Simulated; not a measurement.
**NH₃Br (doublet): one geometry, many settings at distance N1–H4 along a hydrogen transfer = 1.509 Å**

Aim: run NH₃Br (doublet) at one geometry under a spread of methods and options, and see what each costs and gives.

Computed with an electronic-structure code, Gaussian basis. Level: the settings change from run to run.

5 further runs of the same task are left out: 5 that didn't finish.

## (1) What is computed

The geometry derives from fragments relaxed apart (PBE0/def2-TZVP) and kept rigid, so it is no stationary point. A hydrogen atom is moved between rigid fragments. No spin-orbit coupling is included. The filled d shell of Br may be among the frozen orbitals whatever the setting's name suggests; the logs give the count.

5 atoms, charge 0, spin multiplicity 2.

Atoms are counted from 1 here; the program's logs count them from 0.

Bond lengths: N1–H2 1.012 Å, N1–H3 1.012 Å, H4–Br5 1.729 Å. Angles: H2–N1–H3 107.1°.

## (2) NEVPT2(3,2)/cc-pVDZ

in.yaml

```yaml
crystal:
  periodic: [false, false, false]
  atoms:
    - {symbol: N, position_ang: [-2.678621, -0.005881, -0.009153]}
    - {symbol: H, position_ang: [-2.975901, 0.961952, -0.009152]}
    - {symbol: H, position_ang: [-2.975900, -0.408181, 0.871107]}
    - {symbol: H, position_ang: [-1.169621, -0.005881, -0.009153]}
    - {symbol: Br, position_ang: [0.559379, -0.005880, -0.009153]}
basis:
  gaussian: {orbitals: cc-pVDZ}
magnetization: {spin_polarized: false, initial_magnetization: 1}
hamiltonian: {pseudopotentials: {relativity: scalar}}
correlation: {method: sc_nevpt2, electrons: outside_noble_gas, active_space: {window: {electrons: 3, orbitals: 2}}}
```

Command:

```sh
$ dft run in.yaml --threads 1 --pin off --events-out ev --progress --plain --max-ram 2393MiB
```

Standard output:

```text
Functional definition: HF
  name "HF"
  cite "Fock, Z. Phys. 61, 126 (1930) doi:10.1007/BF01340294"
  parent pbe
  exchange = exact_x
  correlation = 0
584 factors; integrals over basis functions are off by at most 1.6e-3 eV
mean field evaluation 1: about -72195.8752 eV, gradient 1.6e1 eV
mean field evaluation 2: about -72195.8755 eV, gradient 1.6e1 eV
mean field evaluation 4: about -72197.0131 eV, gradient 2.5e0 eV
mean field evaluation 8: about -72197.0929 eV, gradient 2.8e-1 eV
mean field evaluation 16: about -72194.8226 eV, gradient 4.8e0 eV
mean field evaluation 32: about -72195.5661 eV, gradient 1.2e1 eV
mean field -72197.09806703 eV, -2653.1944170126 hartree, gradient 1.8e-6 eV, S^2 0.750000; 3 other end points of the search recorded, 0 dependent functions left out
reference -72197.09806703 eV, -2653.1944170126 hartree; 23, 22 occupied and 33, 34 virtual orbitals, 584 factors
state -72197.09806703 eV, -2653.1944170126 hartree
state -72197.09806703 eV, -2653.1944170126 hartree; corrected -72204.80435759 eV, -2653.4776179672 hartree
WARN: 1 active orbitals are nearly empty or full. The corrections depend on them more than the energy does, and are more stable in an active space without them
Total energy: -72204.80435759 eV, -2653.4776179672 hartree
Relativity: scalar
```

It took 3.6 s on 1 thread of Arm Neoverse V1, shared host.

From the report: 2 determinants; active occupations 2.00, 1.00. The report marks this result as in doubt.

## (3) HF/6-31G

in.yaml: that of step 2 with these lines changed.

```diff
@@ -9,5 +9,6 @@
 basis:
-  gaussian: {orbitals: cc-pVDZ}
+  gaussian: {orbitals: 6-31G}
 magnetization: {spin_polarized: false, initial_magnetization: 1}
-hamiltonian: {pseudopotentials: {relativity: scalar}}
-correlation: {method: sc_nevpt2, electrons: outside_noble_gas, active_space: {window: {electrons: 3, orbitals: 2}}}
+hamiltonian: {xc: hf}
+accuracy: high
+output: {orbitals: {seedname: orbitals}}
```

Launched as before.

Standard output:

```text
Functional definition: HF
  name "HF"
  cite "Fock, Z. Phys. 61, 126 (1930) doi:10.1007/BF01340294"
  parent pbe
  exchange = exact_x
  correlation = 0
776 factors; integrals over basis functions are off by at most 6.1e-8 eV
mean field evaluation 1: about -71514.3008 eV, gradient 1.5e1 eV
mean field evaluation 2: about -71514.3020 eV, gradient 1.5e1 eV
mean field evaluation 4: about -71515.3881 eV, gradient 2.3e0 eV
mean field evaluation 8: about -71515.4637 eV, gradient 3.1e-1 eV
mean field evaluation 16: about -71515.4717 eV, gradient 1.3e-6 eV
mean field evaluation 32: about -71513.4543 eV, gradient 2.0e-1 eV
mean field -71515.47166357 eV, -2628.1451087083 hartree, gradient 3.0e-8 eV, S^2 0.750000; 0 other end points of the search recorded, 0 dependent functions left out
reference -71515.47166357 eV, -2628.1451087083 hartree; 23, 22 occupied and 21, 22 virtual orbitals, 776 factors
Total energy: -71515.47166357 eV, -2628.1451087083 hartree
```

It took 1 s on 1 thread of Arm Neoverse V1, shared host.

## (4) HF/cc-pVDZ

in.yaml: that of step 3 with these lines changed.

```diff
@@ -9,6 +9,5 @@
 basis:
-  gaussian: {orbitals: 6-31G}
+  gaussian: {orbitals: cc-pVDZ}
 magnetization: {spin_polarized: false, initial_magnetization: 1}
 hamiltonian: {xc: hf}
-accuracy: high
-output: {orbitals: {seedname: orbitals}}
+output: {forces: true, orbitals: {seedname: orbitals}}
```

The command is unchanged.

Standard output, cut to the lines that bear on the results:

```text
Functional definition: HF
  name "HF"
  cite "Fock, Z. Phys. 61, 126 (1930) doi:10.1007/BF01340294"
  parent pbe
[...]
584 factors; integrals over basis functions are off by at most 1.6e-3 eV
[...]
mean field -71525.42103900 eV, -2628.5107415114 hartree, gradient 2.2e-5 eV, S^2 0.750000; 0 other end points of the search recorded, 0 dependent functions left out
[...]
reference -71525.42103900 eV, -2628.5107415114 hartree; 23, 22 occupied and 33, 34 virtual orbitals, 584 factors
Total energy: -71525.42103900 eV, -2628.5107415114 hartree
Atom 0 at    -2.678621    -0.005881    -0.009153 Å, force     1.112015     0.405334     0.630907 eV/Å
Atom 1 at    -2.975901     0.961952    -0.009152 Å, force    -0.445919     0.031259    -0.138927 eV/Å
Atom 2 at    -2.975900    -0.408181     0.871107 Å, force    -0.445919    -0.139350    -0.029318 eV/Å
Atom 3 at    -1.169621    -0.005881    -0.009153 Å, force     2.438009    -0.392222    -0.610500 eV/Å
Atom 4 at     0.559379    -0.005880    -0.009153 Å, force    -2.658185     0.094979     0.147838 eV/Å
Dipole moment:    -1.137075     0.168065     0.261596 e Å
```

Run time: 1.2 s. Hardware: 1 thread of Arm Neoverse V1, shared host.

## (5) MRCISD+Q(3,5)/STO-3G

in.yaml: that of step 4 with these lines changed.

```diff
@@ -9,5 +9,5 @@
 basis:
-  gaussian: {orbitals: cc-pVDZ}
+  gaussian: {orbitals: STO-3G, fitting: {mean_field: def2-universal-jkfit}}
 magnetization: {spin_polarized: false, initial_magnetization: 1}
-hamiltonian: {xc: hf}
-output: {forces: true, orbitals: {seedname: orbitals}}
+correlation: {method: fic_mrcisd_q, electrons: all, active_space: {window: {electrons: 3, orbitals: 5}, states: [{multiplicity: 2, weights: [1, 1, 0.5, 1]}]}}
+scf: {lower_state_search: off}
```

Same command.

Standard output:

```text
Functional definition: HF
  name "HF"
  cite "Fock, Z. Phys. 61, 126 (1930) doi:10.1007/BF01340294"
  parent pbe
  exchange = exact_x
  correlation = 0
these checks for a lower state are left out or cut short: stability, starts, cluster_reference, orbital_swaps, neighbouring_geometries, increment
397 factors; integrals over basis functions are off by at most 1.8e-2 eV
mean field evaluation 1: about -70749.3297 eV, gradient 1.0e1 eV
mean field evaluation 2: about -70743.7321 eV, gradient 3.1e1 eV
mean field evaluation 4: about -70750.2708 eV, gradient 5.1e0 eV
mean field evaluation 8: about -70750.4266 eV, gradient 2.3e-1 eV
mean field -70750.42744951 eV, -2600.0302524074 hartree, gradient 2.6e-6 eV, S^2 0.750000; 0 other end points of the search recorded, 0 dependent functions left out
reference -70750.42744951 eV, -2600.0302524074 hartree; 23, 22 occupied and 3, 4 virtual orbitals, 397 factors
state -70749.00236442 eV, -2599.9778814962 hartree
state -70747.66476389 eV, -2599.9287255833 hartree
state -70741.96167287 eV, -2599.7191408540 hartree
state -70739.78132982 eV, -2599.6390147248 hartree
contracted CI cycle   1: correlation 0.00000000 eV, 0.0000000000 hartree, residual 1.09e1 eV
contracted CI cycle   2: correlation -2.85483984 eV, -0.1049134290 hartree, residual 3.52e0 eV
contracted CI cycle   3: correlation -3.18227344 eV, -0.1169463921 hartree, residual 1.00e0 eV
contracted CI cycle   4: correlation -3.24525958 eV, -0.1192610898 hartree, residual 8.40e-1 eV
contracted CI cycle   5: correlation -3.28099165 eV, -0.1205742191 hartree, residual 5.76e-1 eV
contracted CI cycle   6: correlation -3.28748252 eV, -0.1208127543 hartree, residual 1.68e-1 eV
contracted CI cycle   7: correlation -3.28812446 eV, -0.1208363451 hartree, residual 6.81e-2 eV
contracted CI cycle   8: correlation -3.28822830 eV, -0.1208401614 hartree, residual 3.31e-2 eV
contracted CI cycle   9: correlation -3.28824715 eV, -0.1208408541 hartree, residual 2.16e-2 eV
contracted CI cycle  10: correlation -3.28825246 eV, -0.1208410490 hartree, residual 6.88e-3 eV
contracted CI cycle  11: correlation -3.28825314 eV, -0.1208410739 hartree, residual 2.51e-3 eV
state -70749.00236442 eV, -2599.9778814962 hartree; corrected -70753.09664637 eV, -2600.1283435826 hartree
contracted CI cycle   1: correlation 0.00000000 eV, 0.0000000000 hartree, residual 1.06e1 eV
contracted CI cycle   2: correlation -2.67596219 eV, -0.0983397966 hartree, residual 2.98e0 eV
contracted CI cycle   3: correlation -2.88467334 eV, -0.1060097901 hartree, residual 7.35e-1 eV
contracted CI cycle   4: correlation -2.89640232 eV, -0.1064408221 hartree, residual 2.37e-1 eV
contracted CI cycle   5: correlation -2.89777675 eV, -0.1064913314 hartree, residual 9.03e-2 eV
contracted CI cycle   6: correlation -2.89805582 eV, -0.1065015869 hartree, residual 5.56e-2 eV
contracted CI cycle   7: correlation -2.89835612 eV, -0.1065126227 hartree, residual 7.66e-2 eV
contracted CI cycle   8: correlation -2.89857641 eV, -0.1065207183 hartree, residual 5.29e-2 eV
contracted CI cycle   9: correlation -2.89863650 eV, -0.1065229265 hartree, residual 2.21e-2 eV
contracted CI cycle  10: correlation -2.89864960 eV, -0.1065234080 hartree, residual 1.57e-2 eV
contracted CI cycle  11: correlation -2.89865419 eV, -0.1065235767 hartree, residual 8.93e-3 eV
contracted CI cycle  12: correlation -2.89865515 eV, -0.1065236119 hartree, residual 2.33e-3 eV
state -70747.66476389 eV, -2599.9287255833 hartree; corrected -70750.89368863 eV, -2600.0473863791 hartree
contracted CI cycle   1: correlation 0.00000000 eV, 0.0000000000 hartree, residual 9.02e0 eV
contracted CI cycle   2: correlation -1.86503018 eV, -0.0685385948 hartree, residual 2.21e0 eV
contracted CI cycle   3: correlation -2.00066818 eV, -0.0735231994 hartree, residual 1.20e0 eV
contracted CI cycle   4: correlation -1.75017304 eV, -0.0643176730 hartree, residual 4.45e0 eV
contracted CI cycle   5: correlation -1.99616935 eV, -0.0733578704 hartree, residual 9.08e-1 eV
contracted CI cycle   6: correlation -2.03948189 eV, -0.0749495770 hartree, residual 9.78e-1 eV
contracted CI cycle   7: correlation -2.06319000 eV, -0.0758208339 hartree, residual 5.44e-1 eV
contracted CI cycle   8: correlation -1.85313171 eV, -0.0681013341 hartree, residual 6.93e0 eV
contracted CI cycle   9: correlation -2.06058666 eV, -0.0757251630 hartree, residual 5.26e-1 eV
contracted CI cycle  10: correlation -1.98811355 eV, -0.0730618253 hartree, residual 2.47e0 eV
contracted CI cycle  11: correlation -2.04388613 eV, -0.0751114300 hartree, residual 4.71e-1 eV
contracted CI cycle  12: correlation -1.97221022 eV, -0.0724773886 hartree, residual 4.13e0 eV
contracted CI cycle  13: correlation -2.03995016 eV, -0.0749667855 hartree, residual 2.93e-1 eV
contracted CI cycle  14: correlation -2.04373572 eV, -0.0751059025 hartree, residual 3.13e-1 eV
contracted CI cycle  15: correlation -2.04007766 eV, -0.0749714714 hartree, residual 3.13e-1 eV
contracted CI cycle  16: correlation -2.04230400 eV, -0.0750532876 hartree, residual 1.73e-1 eV
contracted CI cycle  17: correlation -2.03429410 eV, -0.0747589293 hartree, residual 1.31e0 eV
contracted CI cycle  18: correlation -2.04182437 eV, -0.0750356618 hartree, residual 1.98e-1 eV
contracted CI cycle  19: correlation -2.03400060 eV, -0.0747481433 hartree, residual 1.56e0 eV
contracted CI cycle  20: correlation -2.04086551 eV, -0.0750004243 hartree, residual 1.43e-1 eV
contracted CI cycle  21: correlation -2.04197416 eV, -0.0750411663 hartree, residual 3.13e-1 eV
contracted CI cycle  22: correlation -2.04087270 eV, -0.0750006883 hartree, residual 7.62e-2 eV
contracted CI cycle  23: correlation -2.04100058 eV, -0.0750053878 hartree, residual 4.69e-2 eV
contracted CI cycle  24: correlation -2.04085535 eV, -0.0750000508 hartree, residual 9.45e-2 eV
contracted CI cycle  25: correlation -2.04096613 eV, -0.0750041219 hartree, residual 3.94e-2 eV
contracted CI cycle  26: correlation -2.03995532 eV, -0.0749669753 hartree, residual 8.86e-1 eV
contracted CI cycle  27: correlation -2.04092364 eV, -0.0750025605 hartree, residual 3.77e-2 eV
contracted CI cycle  28: correlation -2.04068911 eV, -0.0749939417 hartree, residual 2.30e-1 eV
contracted CI cycle  29: correlation -2.04089522 eV, -0.0750015161 hartree, residual 2.71e-2 eV
contracted CI cycle  30: correlation -2.04093244 eV, -0.0750028837 hartree, residual 5.16e-2 eV
contracted CI cycle  31: correlation -2.04089588 eV, -0.0750015402 hartree, residual 2.23e-2 eV
contracted CI cycle  32: correlation -2.04090872 eV, -0.0750020119 hartree, residual 1.29e-2 eV
contracted CI cycle  33: correlation -2.04095392 eV, -0.0750036731 hartree, residual 1.07e-1 eV
contracted CI cycle  34: correlation -2.04090771 eV, -0.0750019749 hartree, residual 1.40e-2 eV
contracted CI cycle  35: correlation -2.04091726 eV, -0.0750023260 hartree, residual 2.16e-2 eV
contracted CI cycle  36: correlation -2.04090185 eV, -0.0750017595 hartree, residual 2.29e-2 eV
contracted CI cycle  37: correlation -2.04091208 eV, -0.0750021356 hartree, residual 1.59e-2 eV
contracted CI cycle  38: correlation -2.04090192 eV, -0.0750017622 hartree, residual 1.94e-2 eV
contracted CI cycle  39: correlation -2.04090679 eV, -0.0750019413 hartree, residual 6.58e-3 eV
contracted CI cycle  40: correlation -2.04089761 eV, -0.0750016038 hartree, residual 5.99e-2 eV
contracted CI cycle  41: correlation -2.04090651 eV, -0.0750019310 hartree, residual 4.51e-3 eV
contracted CI cycle  42: correlation -2.04090709 eV, -0.0750019523 hartree, residual 4.27e-3 eV
contracted CI cycle  43: correlation -2.04090639 eV, -0.0750019265 hartree, residual 5.06e-3 eV
contracted CI cycle  44: correlation -2.04090690 eV, -0.0750019452 hartree, residual 3.07e-3 eV
contracted CI cycle  45: correlation -2.04090476 eV, -0.0750018666 hartree, residual 2.24e-2 eV
contracted CI cycle  46: correlation -2.04090666 eV, -0.0750019362 hartree, residual 2.74e-3 eV
contracted CI cycle  47: correlation -2.04090595 eV, -0.0750019104 hartree, residual 1.09e-2 eV
contracted CI cycle  48: correlation -2.04090652 eV, -0.0750019313 hartree, residual 1.94e-3 eV
contracted CI cycle  49: correlation -2.04090664 eV, -0.0750019355 hartree, residual 2.86e-3 eV
contracted CI cycle  50: correlation -2.04090652 eV, -0.0750019313 hartree, residual 1.45e-3 eV
state -70741.96167287 eV, -2599.7191408540 hartree; corrected -70744.25073516 eV, -2599.8032623416 hartree
contracted CI cycle   1: correlation 0.00000000 eV, 0.0000000000 hartree, residual 9.92e0 eV
contracted CI cycle   2: correlation 2.98320629 eV, 0.1096308092 hartree, residual 1.68e1 eV
contracted CI cycle   3: correlation -2.41960927 eV, -0.0889190005 hartree, residual 4.13e0 eV
contracted CI cycle   4: correlation -2.76464057 eV, -0.1015986670 hartree, residual 2.14e0 eV
contracted CI cycle   5: correlation -3.06665491 eV, -0.1126974894 hartree, residual 3.12e0 eV
contracted CI cycle   6: correlation -2.86270553 eV, -0.1052024880 hartree, residual 1.45e0 eV
contracted CI cycle   7: correlation -2.93464208 eV, -0.1078461074 hartree, residual 8.98e-1 eV
contracted CI cycle   8: correlation -3.08738042 eV, -0.1134591378 hartree, residual 3.52e0 eV
contracted CI cycle   9: correlation -2.95134107 eV, -0.1084597839 hartree, residual 8.22e-1 eV
contracted CI cycle  10: correlation -3.00570595 eV, -0.1104576563 hartree, residual 1.37e0 eV
contracted CI cycle  11: correlation -2.91941280 eV, -0.1072864416 hartree, residual 1.28e0 eV
contracted CI cycle  12: correlation -3.05581818 eV, -0.1122992467 hartree, residual 3.12e0 eV
contracted CI cycle  13: correlation -2.92920337 eV, -0.1076462383 hartree, residual 6.80e-1 eV
contracted CI cycle  14: correlation -2.94191450 eV, -0.1081133639 hartree, residual 3.78e-1 eV
contracted CI cycle  15: correlation -2.93591164 eV, -0.1078927629 hartree, residual 4.74e-1 eV
contracted CI cycle  16: correlation -2.94064532 eV, -0.1080667222 hartree, residual 1.80e-1 eV
contracted CI cycle  17: correlation -2.94257365 eV, -0.1081375871 hartree, residual 2.39e-1 eV
contracted CI cycle  18: correlation -2.94127161 eV, -0.1080897382 hartree, residual 1.50e-1 eV
contracted CI cycle  19: correlation -2.94211305 eV, -0.1081206604 hartree, residual 1.21e-1 eV
contracted CI cycle  20: correlation -2.94413921 eV, -0.1081951203 hartree, residual 3.56e-1 eV
contracted CI cycle  21: correlation -2.94252752 eV, -0.1081358919 hartree, residual 1.40e-1 eV
contracted CI cycle  22: correlation -2.94415647 eV, -0.1081957546 hartree, residual 2.55e-1 eV
contracted CI cycle  23: correlation -2.94138350 eV, -0.1080938498 hartree, residual 2.41e-1 eV
contracted CI cycle  24: correlation -2.94393261 eV, -0.1081875279 hartree, residual 3.26e-1 eV
contracted CI cycle  25: correlation -2.94202323 eV, -0.1081173595 hartree, residual 1.32e-1 eV
contracted CI cycle  26: correlation -2.94248911 eV, -0.1081344804 hartree, residual 6.79e-2 eV
contracted CI cycle  27: correlation -2.94145731 eV, -0.1080965622 hartree, residual 5.55e-1 eV
contracted CI cycle  28: correlation -2.94254078 eV, -0.1081363790 hartree, residual 4.26e-2 eV
contracted CI cycle  29: correlation -2.94259059 eV, -0.1081382097 hartree, residual 2.49e-2 eV
contracted CI cycle  30: correlation -2.94255508 eV, -0.1081369048 hartree, residual 5.43e-2 eV
contracted CI cycle  31: correlation -2.94259561 eV, -0.1081383941 hartree, residual 1.50e-2 eV
contracted CI cycle  32: correlation -2.94260449 eV, -0.1081387203 hartree, residual 1.45e-2 eV
contracted CI cycle  33: correlation -2.94259589 eV, -0.1081384045 hartree, residual 1.80e-2 eV
contracted CI cycle  34: correlation -2.94261023 eV, -0.1081389313 hartree, residual 2.10e-2 eV
contracted CI cycle  35: correlation -2.94258824 eV, -0.1081381234 hartree, residual 2.31e-2 eV
contracted CI cycle  36: correlation -2.94259916 eV, -0.1081385244 hartree, residual 1.22e-2 eV
contracted CI cycle  37: correlation -2.94259410 eV, -0.1081383387 hartree, residual 1.28e-2 eV
contracted CI cycle  38: correlation -2.94259697 eV, -0.1081384439 hartree, residual 4.65e-3 eV
contracted CI cycle  39: correlation -2.94259836 eV, -0.1081384953 hartree, residual 8.67e-3 eV
contracted CI cycle  40: correlation -2.94259725 eV, -0.1081384543 hartree, residual 3.27e-3 eV
contracted CI cycle  41: correlation -2.94259746 eV, -0.1081384621 hartree, residual 1.33e-3 eV
state -70739.78132982 eV, -2599.6390147248 hartree; corrected -70743.40734457 eV, -2599.7722683091 hartree
Total energy: -70748.43515633 eV, -2599.9570369833 hartree
Checks for a lower state left out: stability, starts, cluster_reference, orbital_swaps, neighbouring_geometries, increment
```

Run time: 2 s. Hardware: 1 thread of Arm Neoverse V1, shared host.

From the report: 28 determinants; active occupations (of the averaged states) 1.29, 1.28, 0.43, 0.00, 0.00.

## (6) CCSD(T)/STO-3G

in.yaml: that of step 5 with these lines changed.

```diff
@@ -9,5 +9,6 @@
 basis:
-  gaussian: {orbitals: STO-3G, fitting: {mean_field: def2-universal-jkfit}}
+  gaussian: {orbitals: STO-3G}
 magnetization: {spin_polarized: false, initial_magnetization: 1}
-correlation: {method: fic_mrcisd_q, electrons: all, active_space: {window: {electrons: 3, orbitals: 5}, states: [{multiplicity: 2, weights: [1, 1, 0.5, 1]}]}}
+hamiltonian: {xc: {name: B3LYP}}
+correlation: {method: ccsd_t, electrons: all}
 scf: {lower_state_search: off}
```

The command is unchanged.

Standard output, cut to the lines that bear on the results:

```text
Functional definition: B3LYP
  name "B3LYP"
  cite "Stephens, Devlin, Chabalowski & Frisch, J. Phys. Chem. 98, 11623 (1994) doi:10.1021/j100096a001"
  cite "Becke, Phys. Rev. A 38, 3098 (1988) doi:10.1103/PhysRevA.38.3098"
  cite "Lee, Yang & Parr, Phys. Rev. B 37, 785 (1988) doi:10.1103/PhysRevB.37.785"
  cite "Vosko, Wilk & Nusair, Can. J. Phys. 58, 1200 (1980) doi:10.1139/p80-159"
[...]
275 factors; integrals over basis functions are off by at most 1.3e-5 eV
[...]
mean field -70795.89171568 eV, -2601.7010333723 hartree, gradient 1.4e-6 eV, S^2 0.750000; 0 other end points of the search recorded, 0 dependent functions left out
reference -70750.02170135 eV, -2600.0153414376 hartree; 23, 22 occupied and 3, 4 virtual orbitals, 275 factors
second order -1.75722306 eV of doubles, -0.28400961 eV of singles
cycle   1  -2.39355397 eV  change   -3.4e-1 eV  update   5.6e-2
[...]
cycle  11  -2.66153598 eV  change   -4.4e-6 eV  update   3.8e-5
perturbative correction -0.02279669 eV, -0.0008377628 hartree
Total energy: -70752.70603402 eV, -2600.1139888436 hartree
Checks for a lower state left out: stability, starts, cluster_reference, orbital_swaps, neighbouring_geometries, increment
```

Run time: 1.4 s. Hardware: 1 thread of Arm Neoverse V1, shared host.

From the report: correlation -2.6843 eV; T1 0.013; largest double amplitude 0.12. The orbitals are Kohn-Sham ones, so correlation energy and T1 don't compare with those on Hartree-Fock orbitals.

(Continued in part 2 of 2.)
